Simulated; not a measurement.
# BrH₃InNS: single points with varied inputs

How do the results and run time of BrH₃InNS respond when the settings are drawn wide?

The runs use an electronic-structure code, Gaussian basis; the settings change from run to run.

## 1. The geometry

An earlier PBE0-D4 in a triple-zeta def2 set relaxation fixed the geometry. In takes a core potential in def2 sets; no spin-orbit term is included.

SMILES `[NH2][In]([SH])[Br]`, 7 atoms, charge 0, spin multiplicity 1.

Atoms are counted from 1 here; the program's logs count them from 0.

Bond lengths: N1–In2 2.006 Å, N1–H5 1.010 Å, N1–H6 1.010 Å, In2–S3 2.366 Å, In2–Br4 2.468 Å, S3–H7 1.344 Å. Angles: In2–N1–H5 116.9°, In2–N1–H6 115.5°, H5–N1–H6 109.5°, N1–In2–S3 125.4°, N1–In2–Br4 116.9°, S3–In2–Br4 117.5°, In2–S3–H7 92.2°.

## 2. wPBEh/STO-3G

This run has a grid of angular degree 23, high accuracy.

The input, in.yaml:

```yaml
crystal:
  periodic: [false, false, false]
  atoms:
    - {symbol: N, position_ang: [-1.001274, 1.412668, 0.109903]}
    - {symbol: In, position_ang: [0.124469, -0.223671, -0.169787]}
    - {symbol: S, position_ang: [1.947002, -0.880521, 1.189280]}
    - {symbol: Br, position_ang: [-0.295891, -1.531484, -2.219937]}
    - {symbol: H, position_ang: [-1.116962, 1.731456, 1.061310]}
    - {symbol: H, position_ang: [-1.897844, 1.408001, -0.355818]}
    - {symbol: H, position_ang: [2.240490, -1.916440, 0.385060]}
basis:
  gaussian: {orbitals: STO-3G, final_grid: {core_spheres: 8, valence_spheres: 7, degree: 23}}
hamiltonian: {xc: {name: wPBEh}}
accuracy: high
```

Run with:

```bash
$ dft run in.yaml --threads 4 --pin off --events-out ev --progress --plain --max-ram 10444MiB
```

Standard output:

```text
Functional definition: wPBEh
  name "wPBEh"
  cite "Heyd, Scuseria & Ernzerhof, J. Chem. Phys. 118, 8207 (2003) doi:10.1063/1.1564060"
  cite "Krukau, Vydrov, Izmaylov & Scuseria, J. Chem. Phys. 125, 224106 (2006) doi:10.1063/1.2404663"
  cite "Heyd & Scuseria, J. Chem. Phys. 120, 7274 (2004) doi:10.1063/1.1668634"
  cite "Ernzerhof & Perdew, J. Chem. Phys. 109, 3313 (1998) doi:10.1063/1.476928"
  cite "Perdew, Burke & Ernzerhof, Phys. Rev. Lett. 77, 3865 (1996) doi:10.1103/PhysRevLett.77.3865"
  parent pbe
  parameter a = 0.25
  parameter omega = 0.11/bohr
  exchange = wpbe_x - a*pbe_x_sr(omega) + a*exact_x_sr(omega)
  correlation = pbe_c
1109 factors; integrals over basis functions are off by at most 2.6e-8 eV
82 factors; integrals over basis functions are off by at most 8.7e-10 eV
mean field evaluation 1: about -236188.4924 eV, gradient 2.5e1 eV
mean field evaluation 2: about -236180.4664 eV, gradient 5.7e1 eV
mean field evaluation 4: about -236191.0170 eV, gradient 2.3e0 eV
mean field evaluation 8: about -236190.9961 eV, gradient 3.2e-2 eV
mean field evaluation 16: about -236190.9961 eV, gradient 1.6e-7 eV
mean field -236190.99605983 eV, -8679.8590091915 hartree, gradient 2.6e-8 eV, S^2 0.000000; 0 other end points of the search recorded, 0 dependent functions left out
reference -236190.99606202 eV, -8679.8590092720 hartree; 55, 55 occupied and 7, 7 virtual orbitals, 1109 factors
Total energy: -236190.99606202 eV, -8679.8590092720 hartree
```

It took 0.8 s on 4 threads of Arm Neoverse V2, shared host.

## 3. PBE-QIDH/ANO-RCC-VTZP

Options: charge -1, multiplicity 2, a grid of angular degree 23.

Changes to in.yaml since step 2:

```diff
@@ -11,4 +11,6 @@
 basis:
-  gaussian: {orbitals: STO-3G, final_grid: {core_spheres: 8, valence_spheres: 7, degree: 23}}
-hamiltonian: {xc: {name: wPBEh}}
-accuracy: high
+  gaussian: {orbitals: ANO-RCC-VTZP, final_grid: {core_spheres: 8, valence_spheres: 7, degree: 23}}
+total_charge: -1
+magnetization: {spin_polarized: true, initial_magnetization: 1}
+hamiltonian: {xc: {name: PBE-QIDH}}
+output: {forces: true}
```

The command is unchanged.

Standard output, shortened:

```text
Functional definition: PBE-QIDH
  name "PBE-QIDH"
  cite "Brémond, Sancho-García, Pérez-Jiménez & Adamo, J. Chem. Phys. 141, 031101 (2014) doi:10.1063/1.4890314"
  cite "Perdew, Burke & Ernzerhof, Phys. Rev. Lett. 77, 3865 (1996) doi:10.1103/PhysRevLett.77.3865"
[...]
1509 factors; integrals over basis functions are off by at most 1.1e-3 eV
[...]
mean field -243295.45258960 eV, -8940.9429710870 hartree, gradient 4.7e-6 eV, S^2 0.756543; 4 other end points of the search recorded, 0 dependent functions left out
33 core orbitals not correlated: weight in the atoms' cores, before any rotation towards them, 1.000 or more for the frozen orbitals, at most 0.000 for the correlated occupied ones
reference -243295.45260694 eV, -8940.9429717242 hartree; 23, 22 occupied and 161, 162 virtual orbitals, 1509 factors
second order -34.34334061 eV of doubles, -0.00000000 eV of singles
[...]
Total energy: -243306.90038714 eV, -8941.3636698871 hartree
Relativity: scalar
Atom 0 at    -1.001274     1.412668     0.109903 Å, force    -0.353920     1.059125    -0.015814 eV/Å
Atom 1 at     0.124469    -0.223671    -0.169787 Å, force    -0.693660    -0.098372     0.418710 eV/Å
Atom 2 at     1.947002    -0.880521     1.189280 Å, force     1.422655    -0.443781     0.777661 eV/Å
Atom 3 at    -0.295891    -1.531484    -2.219937 Å, force    -0.180116    -0.721868    -1.398781 eV/Å
Atom 4 at    -1.116962     1.731456     1.061310 Å, force    -0.077578     0.026450     0.050805 eV/Å
Atom 5 at    -1.897844     1.408001    -0.355818 Å, force    -0.047504     0.008709     0.057022 eV/Å
Atom 6 at     2.240490    -1.916440     0.385060 Å, force    -0.069877     0.169737     0.110396 eV/Å
Dipole moment:    -0.128130    -0.136357    -0.229256 e Å
```

It took 50 s on 4 threads of Arm Neoverse V2, shared host; peak memory 1.4 GiB.

Largest force 1.681 eV/Å, ⟨S²⟩ 0.757.

## 4. BHLYP/def2-SVP

Set apart from the defaults: high accuracy.

Changes to in.yaml since step 3:

```diff
@@ -11,6 +11,5 @@
 basis:
-  gaussian: {orbitals: ANO-RCC-VTZP, final_grid: {core_spheres: 8, valence_spheres: 7, degree: 23}}
-total_charge: -1
-magnetization: {spin_polarized: true, initial_magnetization: 1}
-hamiltonian: {xc: {name: PBE-QIDH}}
+  gaussian: {orbitals: def2-SVP}
+hamiltonian: {xc: {name: BHLYP}}
+accuracy: high
 output: {forces: true}
```

The command is unchanged.

Standard output, shortened:

```text
Functional definition: BHLYP
  name "BHLYP"
  cite "Becke, J. Chem. Phys. 98, 1372 (1993) doi:10.1063/1.464304"
  cite "Becke, Phys. Rev. A 38, 3098 (1988) doi:10.1103/PhysRevA.38.3098"
  cite "Lee, Yang & Parr, Phys. Rev. B 37, 785 (1988) doi:10.1103/PhysRevB.37.785"
[...]
2258 factors; integrals over basis functions are off by at most 3.0e-8 eV
[...]
mean field -87580.46760693 eV, -3218.5228203817 hartree, gradient 1.9e-8 eV, S^2 0.000000; 0 other end points of the search recorded, 0 dependent functions left out
[...]
reference -87580.46763534 eV, -3218.5228214256 hartree; 41, 41 occupied and 64, 64 virtual orbitals, 2258 factors
Total energy: -87580.46763534 eV, -3218.5228214256 hartree
Atom 0 at    -1.001274     1.412668     0.109903 Å, force    -0.182551     0.044472     0.099018 eV/Å
Atom 1 at     0.124469    -0.223671    -0.169787 Å, force    -0.055488     0.125240    -0.020412 eV/Å
Atom 2 at     1.947002    -0.880521     1.189280 Å, force     0.242570    -0.156543     0.122887 eV/Å
Atom 3 at    -0.295891    -1.531484    -2.219937 Å, force    -0.052550    -0.167698    -0.241374 eV/Å
Atom 4 at    -1.116962     1.731456     1.061310 Å, force    -0.018659     0.053362    -0.060666 eV/Å
Atom 5 at    -1.897844     1.408001    -0.355818 Å, force     0.030161     0.077653     0.029965 eV/Å
Atom 6 at     2.240490    -1.916440     0.385060 Å, force     0.036518     0.023513     0.070582 eV/Å
Dipole moment:    -0.226682     0.111489     0.304763 e Å
```

It took 4.8 s on 4 threads of Arm Neoverse V2, shared host; peak memory 0.5 GiB.

Largest force 0.314 eV/Å, dipole 1.90 D.

## 5. wB97/ANO-RCC-VTZP

Options: coordinates scaled by 0.92, finite nuclei, the search for lower states set to full.

The input, in.yaml:

```yaml
crystal:
  periodic: [false, false, false]
  atoms:
    - {symbol: N, position_ang: [-0.921173, 1.299655, 0.101111]}
    - {symbol: In, position_ang: [0.114512, -0.205777, -0.156204]}
    - {symbol: S, position_ang: [1.791242, -0.810079, 1.094137]}
    - {symbol: Br, position_ang: [-0.272220, -1.408965, -2.042342]}
    - {symbol: H, position_ang: [-1.027605, 1.592940, 0.976405]}
    - {symbol: H, position_ang: [-1.746017, 1.295361, -0.327353]}
    - {symbol: H, position_ang: [2.061251, -1.763125, 0.354255]}
basis:
  gaussian: {orbitals: ANO-RCC-VTZP, nuclear_model: gaussian}
hamiltonian: {xc: {name: wB97}}
scf: {lower_state_search: full}
output: {forces: true}
```

The command is unchanged.

Standard output, shortened:

```text
Functional definition: wB97
  name "wB97"
  cite "Chai & Head-Gordon, J. Chem. Phys. 128, 084106 (2008) doi:10.1063/1.2834918"
  cite "Becke, J. Chem. Phys. 107, 8554 (1997) doi:10.1063/1.475007"
[...]
  # The coefficients of nought are those of the uniform gas.
[...]
      + integral(e_c_pw_opposite_spin*poly(b97_u_opposite, 1, cos1, cos2, cos3, cos4))
1776 factors; their error is unknown
471 factors; integrals over basis functions are off by at most 4.0e-5 eV
[...]
mean field -243372.11055788 eV, -8943.7600994607 hartree, gradient 1.7e-5 eV, S^2 0.000000; 0 other end points of the search recorded, 0 dependent functions left out
[...]
reference -243372.11053992 eV, -8943.7600988008 hartree; 55, 55 occupied and 162, 162 virtual orbitals, 1776 factors
Total energy: -243372.11053992 eV, -8943.7600988008 hartree
Relativity: scalar
Atom 0 at    -0.921173     1.299655     0.101111 Å, force     1.691941     1.717395    -1.241303 eV/Å
Atom 1 at     0.114512    -0.205777    -0.156204 Å, force     0.805867    -0.924228     0.064577 eV/Å
Atom 2 at     1.791242    -0.810079     1.094137 Å, force     1.832460     1.760822     4.094075 eV/Å
Atom 3 at    -0.272220    -1.408965    -2.042342 Å, force    -0.620388    -1.876974    -2.910219 eV/Å
Atom 4 at    -1.027605     1.592940     0.976405 Å, force    -0.494759     1.864303     4.349952 eV/Å
Atom 5 at    -1.746017     1.295361    -0.327353 Å, force    -4.160336     0.326772    -2.286518 eV/Å
Atom 6 at     2.061251    -1.763125     0.354255 Å, force     0.945217    -2.868090    -2.070564 eV/Å
Dipole moment:    -0.237691     0.114089     0.243338 e Å
```

Run time: 20 s. Hardware: 4 threads of Arm Neoverse V2, shared host; peak memory 0.86 GiB.

Largest force 4.819 eV/Å, dipole 1.72 D.

## 6. PBEsol/def2-TZVP

Options: charge -1, multiplicity 2, finite nuclei.

The input, in.yaml:

```yaml
crystal:
  periodic: [false, false, false]
  atoms:
    - {symbol: N, position_ang: [-1.001274, 1.412668, 0.109903]}
    - {symbol: In, position_ang: [0.124469, -0.223671, -0.169787]}
    - {symbol: S, position_ang: [1.947002, -0.880521, 1.189280]}
    - {symbol: Br, position_ang: [-0.295891, -1.531484, -2.219937]}
    - {symbol: H, position_ang: [-1.116962, 1.731456, 1.061310]}
    - {symbol: H, position_ang: [-1.897844, 1.408001, -0.355818]}
    - {symbol: H, position_ang: [2.240490, -1.916440, 0.385060]}
basis:
  gaussian: {orbitals: def2-TZVP, nuclear_model: gaussian}
total_charge: -1
magnetization: {spin_polarized: true, initial_magnetization: 1}
hamiltonian: {xc: {name: PBEsol}}
output: {forces: true}
```

Launched as before.

Standard output, shortened:

```text
Functional definition: PBEsol
  name "PBEsol"
  cite "Perdew et al., Phys. Rev. Lett. 100, 136406 (2008) doi:10.1103/PhysRevLett.100.136406"
  cite "Perdew, Burke & Ernzerhof, Phys. Rev. Lett. 77, 3865 (1996) doi:10.1103/PhysRevLett.77.3865"
  parent pbesol
[...]
1312 factors; their error is unknown
[...]
mean field -87506.79607729 eV, -3215.8154416035 hartree, gradient 5.6e-5 eV, S^2 0.751420; 5 other end points of the search recorded, 0 dependent functions left out
[...]
reference -87506.79613154 eV, -3215.8154435972 hartree; 42, 41 occupied and 142, 143 virtual orbitals, 1312 factors
Total energy: -87506.79613154 eV, -3215.8154435972 hartree
Atom 0 at    -1.001274     1.412668     0.109903 Å, force    -0.066068     1.380207    -0.192335 eV/Å
Atom 1 at     0.124469    -0.223671    -0.169787 Å, force    -0.544288    -0.224548     0.406647 eV/Å
Atom 2 at     1.947002    -0.880521     1.189280 Å, force     1.702032    -0.218148     1.388456 eV/Å
Atom 3 at    -0.295891    -1.531484    -2.219937 Å, force    -0.295424    -1.028858    -1.856204 eV/Å
Atom 4 at    -1.116962     1.731456     1.061310 Å, force    -0.151168     0.268945     0.714519 eV/Å
Atom 5 at    -1.897844     1.408001    -0.355818 Å, force    -0.645355    -0.009613    -0.282686 eV/Å
Atom 6 at     2.240490    -1.916440     0.385060 Å, force     0.000271    -0.167986    -0.178397 eV/Å
Dipole moment:    -0.196233    -0.010721    -0.087383 e Å
```

Wall time 4.8 s (4 threads of Arm Neoverse V2, shared host); peak memory 0.35 GiB.

Largest force 2.207 eV/Å, ⟨S²⟩ 0.751.

(Continued in part 2 of 2.)
